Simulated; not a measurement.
# CuI: stress in a strained cell, part 2 of 2

CuI is deformed so: zz strain of -2 %. What stress and forces result, by LAPW, PAW and all-electron datasets made for the crystal?

DFT PBE; a database cell (COD). «Crystal datasets» are all-electron PAW datasets made for this crystal. The steps go on from the part before.

### Step 5. Datasets made for this crystal

Contents of input.yaml:

```yaml
crystal:
  lattice:
    - [4.3100002207, 0.0, 0.0]
    - [-2.1550001104, 3.7325696814, 0.0]
    - [0.0, 0.0, 6.9482]
  atoms:
    - { symbol: Cu, position: [0.3333333333, 0.6666666667, 0.0] }
    - { symbol: Cu, position: [0.6666666667, 0.3333333333, 0.5] }
    - { symbol: I, position: [0.3333333333, 0.6666666667, 0.385] }
    - { symbol: I, position: [0.6666666667, 0.3333333333, 0.885] }
kpoints:
  mp_grid: { grid: [11, 11, 6] }
scf:
  occupations: { method: fermi_dirac, width: 0.03 }
hamiltonian:
  xc: pbe
  pseudopotentials: { kind: all_electron, datasets: crystal }
output:
  forces: true
  stress: true
  eigenvalues: true
  efg: { contact_densities: true }
```

On the command line:

```sh
$ dft run input.yaml --threads 1 --pin off --max-ram 4096MiB --backend cpu --events-out ev --progress --plain --runs-dir out
```

Standard output:

```text
hamiltonian.pseudopotentials.datasets: crystal makes datasets for this crystal and solves the spheres of its atoms anew in each pass: cutoff 220.0 eV, the density's 1100.0 eV; for an error of 0.50 meV an atom under PBE, 2.0 meV for the cell; an energy difference from a run of another recipe may be off by several times the error for the cell, under r2SCAN by more, where some 0.1 meV an atom stays at smaller errors; Cu in spheres of 1.376 Å, 11 of its electrons in bands, 8 on its site; I in spheres of 1.233 Å, 7 of its electrons in bands, 10 on its site; only band paths and densities of states list, in semicore columns, the levels of the semicore shells that are solved separately: 3s of Cu, 3p of Cu, 4d of I
I: output.efg is read without spin–orbit coupling, which moves field gradients at and beside such atoms by some per cent and up to a factor of two; PAW files take it under magnetization.noncollinear and magnetization.spin_orbit
Engine: dft
Pseudopotentials: kind: all_electron
Pseudopotential: Cu, paw, valence charge 19, recommended cutoff 220 eV (normal), Koelling and Harmon's equation, gaussian nucleus
Pseudopotential: I, paw, valence charge 17, recommended cutoff 220 eV (normal), Koelling and Harmon's equation, gaussian nucleus
Functional definition: PBE
  parameter kappa = 0.804
  parameter beta = 0.06672455060314922
  exchange = pbe_x(kappa = kappa, mu = beta*pi^2/3)
  correlation = pbe_c(beta = beta)
Crystal: 4 atoms, lattice volume = 111.778 Å³
Basis set: ecut = 220 eV, 833 PW (Γ), exchange–correlation on 48×48×80 points (8 copies of the dense FFT grid, shifted against one another)
Bands: 22, of which v1, the nominal top of the filled ones, is band 18 counted from 1 (17 counted from 0)
Symmetry: 12 space group operations
Space group: P63mc (ITA 186), of the structure as read, at distance tolerance 4.8e-5 Å
k-points: 64 of 726 (time reversal used)
Non-local potential: Cu, projectors of the file, l = 0: 1, l = 1: 1, l = 2: 2
Non-local potential: I, projectors of the file, l = 0: 1, l = 1: 1
PAW form: soft (Blöchl's): semilocal exchange-correlation on the pseudo side does not see the compensation charge
PAW one-centre angular grid: Cu, 590 points (default); XC on its mesh's 1925 points in the sphere
PAW one-centre angular grid: I, 110 points (default); XC on its mesh's 1821 points in the sphere
Initial density: superposition of atomic densities (neutral atoms: chi_scale 0, normalization atom)
Initial wavefunctions: pseudopotential atomic-orbital guess
Functional: x = pbe(κ = 0.804, μ = 0.2195149727645171), c = pbe(β = 0.06672455060314922)
iter 1 solved again at ethr=8.01e-3 eV; its pass at ethr=1.00e-1 eV (dr2=2.88e0 eV) is discarded
SCF iter   1: F=—  HF=-477353.177946 eV  |F-HF|=—  |Δ(HF+E_count)|=         —  Δρ=3.75e-2  dr2=1.57e0  ethr=8.01e-3  ⟨swp⟩=4.8  Hψ=8549  notcnv=0
preconditioner: auto → Resta (q_TF=auto, 2.259 Å⁻¹)  ε∞=9.8  [insulator: Δε(μ)=0.500 eV  Ē_g=7.109 eV  σ=0.030 eV  W_gap=1.00  n_scr=22 (ndim 8)  ℏωp=21.1 eV  f_vac=0.023  D(μ)=0.00/eV (n_scr^D=0)  ε∞_Penn≈9.8]
SCF iter   2: F=—  HF=-477353.254512 eV  |F-HF|=—  |Δ(HF+E_count)|=   7.66e-2  Δρ=1.34e-2  dr2=2.19e-1  ethr=4.37e-3  ⟨swp⟩=3.9  Hψ=4161  notcnv=0  defer=1
SCF iter   3: F=—  HF=-477352.932935 eV  |F-HF|=—  |Δ(HF+E_count)|=   3.22e-1  Δρ=1.41e-2  dr2=2.05e-1  ethr=6.08e-4  ⟨swp⟩=4.2  Hψ=4611  notcnv=0  defer=5
iter 4 solved again at ethr=5.38e-5 eV; its pass at ethr=5.70e-4 eV (dr2=1.94e-2 eV) is discarded
SCF iter   4: F=—  HF=-477352.892468 eV  |F-HF|=—  |Δ(HF+E_count)|=   4.05e-2  Δρ=4.12e-3  dr2=1.78e-2  ethr=5.38e-5  ⟨swp⟩=3.2  Hψ=6210  notcnv=0  defer=8
SCF iter   5: F=—  HF=-477352.893158 eV  |F-HF|=—  |Δ(HF+E_count)|=   6.91e-4  Δρ=9.78e-4  dr2=1.46e-3  ethr=4.94e-5  ⟨swp⟩=3.1  Hψ=3409  notcnv=0  defer=5
SCF iter   6: F=—  HF=-477352.898671 eV  |F-HF|=—  |Δ(HF+E_count)|=   5.51e-3  Δρ=5.51e-4  dr2=4.94e-4  ethr=4.05e-6  ⟨swp⟩=3.1  Hψ=3364  notcnv=0  defer=4
SCF iter   7: F=—  HF=-477352.898741 eV  |F-HF|=—  |Δ(HF+E_count)|=   7.07e-5  Δρ=3.66e-4  dr2=1.66e-4  ethr=1.37e-6  ⟨swp⟩=3.8  Hψ=3547  notcnv=0  defer=3
SCF iter   8: F=—  HF=-477352.898729 eV  |F-HF|=—  |Δ(HF+E_count)|=   1.27e-5  Δρ=1.07e-4  dr2=2.92e-5  ethr=4.60e-7  ⟨swp⟩=3.8  Hψ=3687  notcnv=0  defer=2
SCF iter   9: F=—  HF=-477352.898754 eV  |F-HF|=—  |Δ(HF+E_count)|=   2.53e-5  Δρ=5.68e-5  dr2=4.02e-6  ethr=8.12e-8  ⟨swp⟩=3.7  Hψ=3634  notcnv=0
SCF iter  10: F=—  HF=-477352.898757 eV  |F-HF|=—  |Δ(HF+E_count)|=   2.96e-6  Δρ=1.87e-5  dr2=5.57e-7  ethr=1.12e-8  ⟨swp⟩=3.0  Hψ=3132  notcnv=0
SCF iter  11: F=—  HF=-477352.898757 eV  |F-HF|=—  |Δ(HF+E_count)|=   6.00e-7  Δρ=6.22e-6  dr2=4.63e-8  ethr=1.55e-9  ⟨swp⟩=3.0  Hψ=3510  notcnv=0
SCF iter  12: F=—  HF=-477352.898781 eV  |F-HF|=—  |Δ(HF+E_count)|=   2.40e-5  Δρ=1.21e-5  dr2=4.34e-8  ethr=1.29e-10  ⟨swp⟩=4.0  Hψ=4394  notcnv=0
SCF iter  13: F=—  HF=-477352.898782 eV  |F-HF|=—  |Δ(HF+E_count)|=   2.88e-7  Δρ=2.02e-5  dr2=4.96e-7  ethr=1.21e-10  ⟨swp⟩=4.0  Hψ=4559  notcnv=0
SCF iter  14: F=-477352.898782 eV  HF=-477352.898782 eV  |F-HF|=2.74e-9  |Δ(HF+E_count)|=   1.29e-7  Δρ=3.61e-6  dr2=1.35e-8  ethr=1.21e-10  ⟨swp⟩=4.0  Hψ=4295  notcnv=0
SCF 1 converged in 14 iterations: F = -477352.898766 eV  dr2 = 1.35e-8
  Residual-converged pass: ⟨swp⟩=2.9  Hψ=3263  notcnv=0  max |occ|·‖R‖ = 6.4e-6 eV (tolerance 6.7e-6 eV)  dr2=1.33e-8  dr2_onsite=4.48e-8  max |Δocc| = 1.5e-14
SCF converged after 14 iterations
Free energy (F): -477352.898766 eV
Harris-Foulkes:  -477352.898766 eV  (|F-HF|=2.74e-9)
Internal energy: -477352.898766 eV  (E = F + TS)
E sigma→0 (E₀):  -477352.898766 eV
Past the cutoff: the bands carry plane waves up to 1.75 times it, of which those up to 1.5 times it add -0.000552 eV an atom, each by itself; the spheres take 0.000500 eV an atom off the energy for waves past 1.75 times it
By the cutoff:   a pressure is off by up to 0.008 GPa (1.2 times the spheres' own share and the shells' term, over an atom's volume, and 0.004 GPa: a bound that held against runs at twice the plane waves)
Past the cutoffs: a stress includes 0.0035 GPa for waves and charges beyond them, in addition to the slope of what the spheres take
In the spheres:  the bands' charges fall short by 1.9e-6 e at most (sound up to 1e-3), those of shells solved beside the bands by 3.3e-7 e (sound up to 5e-4)
Fermi energy:    9.852204 eV
--- Per-component energies (eV) ---
  The terms above E_closure are by the made datasets' own strengths, without shells solved beside the bands.
--- Forces (eV/Å), atoms counted from 1 ---
  atom   1  Cu     0.00000000     0.00000000     0.11820888
  atom   2  Cu     0.00000000    -0.00000000     0.11820888
  atom   3  I     -0.00000000    -0.00000000    -0.11820355
  atom   4  I      0.00000000     0.00000000    -0.11820355
  max |Σ_I F_I| component: 1.07e-5 eV/Å
--- Stress (GPa, compression-positive) ---
        0.212386       0.000000       0.000000
        0.000000       0.212386       0.000000
        0.000000       0.000000       0.399999
  P = ⅓ Tr σ = 0.2749 GPa (2.749 kbar)
  It holds what live shells' own plane waves past their cutoff add
--- PAW observables at the nuclei: V_zz in 10²¹ V/m², potentials from the cell's mean, atoms counted from 1 ---
  atom   1  Cu V_zz =    +0.354338   η = 0.0000   by run symmetry: allowed
            electrostatic potential = -3755.291820 V   contact ρ = 147615.799667 e/Å³
  atom   2  Cu V_zz =    +0.354338   η = 0.0000   by run symmetry: allowed
            electrostatic potential = -3755.291820 V   contact ρ = 147615.799667 e/Å³
  atom   3  I  V_zz =    -3.335127   η = 0.0000   by run symmetry: allowed
            electrostatic potential = -8887.685969 V   contact ρ = 1603730.317659 e/Å³
  atom   4  I  V_zz =    -3.335127   η = 0.0000   by run symmetry: allowed
            electrostatic potential = -8887.685969 V   contact ρ = 1603730.317659 e/Å³
--- Band table (eV; the first three rows and the last of 64) ---
  k-point 0: bands = ["-4.7709", "-4.2073", "3.7499", "5.5169", "5.5169", "5.5775", "5.5775", "5.7559", "7.3522", "7.3522", "7.4683", "7.4683", "7.5224", "8.5952", "8.5952", "9.1290", "9.2481", "9.2481", "10.4159", "11.0574"]
  k-point 1: bands = ["-4.7372", "-4.2499", "3.8710", "5.5196", "5.5196", "5.5721", "5.5721", "5.6032", "7.3627", "7.3627", "7.4638", "7.4638", "7.5835", "8.6326", "8.6326", "8.8222", "9.1979", "9.1979", "10.8338", "11.1131"]
  k-point 2: bands = ["-4.6426", "-4.3622", "4.2079", "5.2016", "5.5279", "5.5279", "5.5581", "5.5581", "7.3897", "7.3897", "7.4487", "7.4487", "7.7578", "8.3817", "8.7396", "8.7396", "9.0658", "9.0658", "11.2710", "11.3830"]
  k-point 63: bands = ["-4.0846", "-4.0846", "3.8543", "3.8543", "4.8691", "4.8691", "5.7497", "5.7497", "7.3035", "7.3035", "7.4723", "7.4723", "7.5921", "7.5921", "7.7302", "7.7302", "8.2243", "8.2243", "12.5459", "12.5459"]
```

Wall time 47 s (1 thread of Arm Neoverse V1, shared host); peak memory 0.8 GiB.

Read from it: pressure 0.27 GPa; gap on the k mesh 1.17 eV; largest force 0.118 eV/Å; Vzz Cu1 0.35 (η = 0.00), I3 -3.34 (η = 0.00) (10²¹ V/m²).

### Step 6. Stress and forces compared

Stress (GPa, compression positive):

```csv
method,xx,yy,zz,yz,xz,xy
LAPW,0.21,0.21,0.40,0.00,0.00,0.00
PAW,0.20,0.20,0.39,0.00,0.00,0.00
crystal datasets,0.21,0.21,0.40,0.00,0.00,0.00
```

Forces (eV/Å):

```csv
atom,LAPW x,LAPW y,LAPW z,PAW x,PAW y,PAW z,crystal datasets x,crystal datasets y,crystal datasets z
Cu1,0.000,0.000,0.118,0.000,0.000,0.118,0.000,0.000,0.118
Cu2,0.000,0.000,0.118,0.000,0.000,0.118,0.000,0.000,0.118
I3,0.000,0.000,-0.118,0.000,0.000,-0.118,0.000,0.000,-0.118
I4,0.000,0.000,-0.118,0.000,0.000,-0.118,0.000,0.000,-0.118
```

```
          method  pressure (GPa)  gap on the k mesh (eV)  largest force (eV/Å)  Vzz Cu1 (10²¹ V/m²)  Vzz I3 (10²¹ V/m²)  SCF cycles, all passes
            LAPW            0.28                    1.17                 0.118                    –                   –                      11
             PAW            0.27                    1.17                 0.118                 0.37               -3.35                       8
crystal datasets            0.27                    1.17                 0.118                 0.35               -3.34                      14
```

### Step 7. Outcome

The summary covers parts 1 to 2.

```
                                 quantity                                           value
                                 pressure  LAPW 0.28, PAW 0.27, crystal datasets 0.27 GPa
largest shear or deviatoric stress (LAPW)                                        0.13 GPa
```

What this shows: The largest part of the stress beyond the pressure is 0.13 GPa in size, in the zz component; the atoms are carried along and not relaxed. No run of the undeformed cell stands beside it, so the pressure holds what the given cell had before the change. PAW: stress within 0.01 GPa of LAPW, forces within 1 meV/Å. Crystal datasets: stress within 0.01 GPa of LAPW, forces within 1 meV/Å. Spin-orbit coupling is left out, though the cell holds I; in elements this heavy it can shift bands and gaps by tenths of an eV.

The gaps are Kohn-Sham values of a semilocal functional, not quasiparticle or optical gaps. Such gaps usually fall short of the measured ones; spin-orbit coupling, left out here, narrows gaps with I, so the two errors partly cancel.
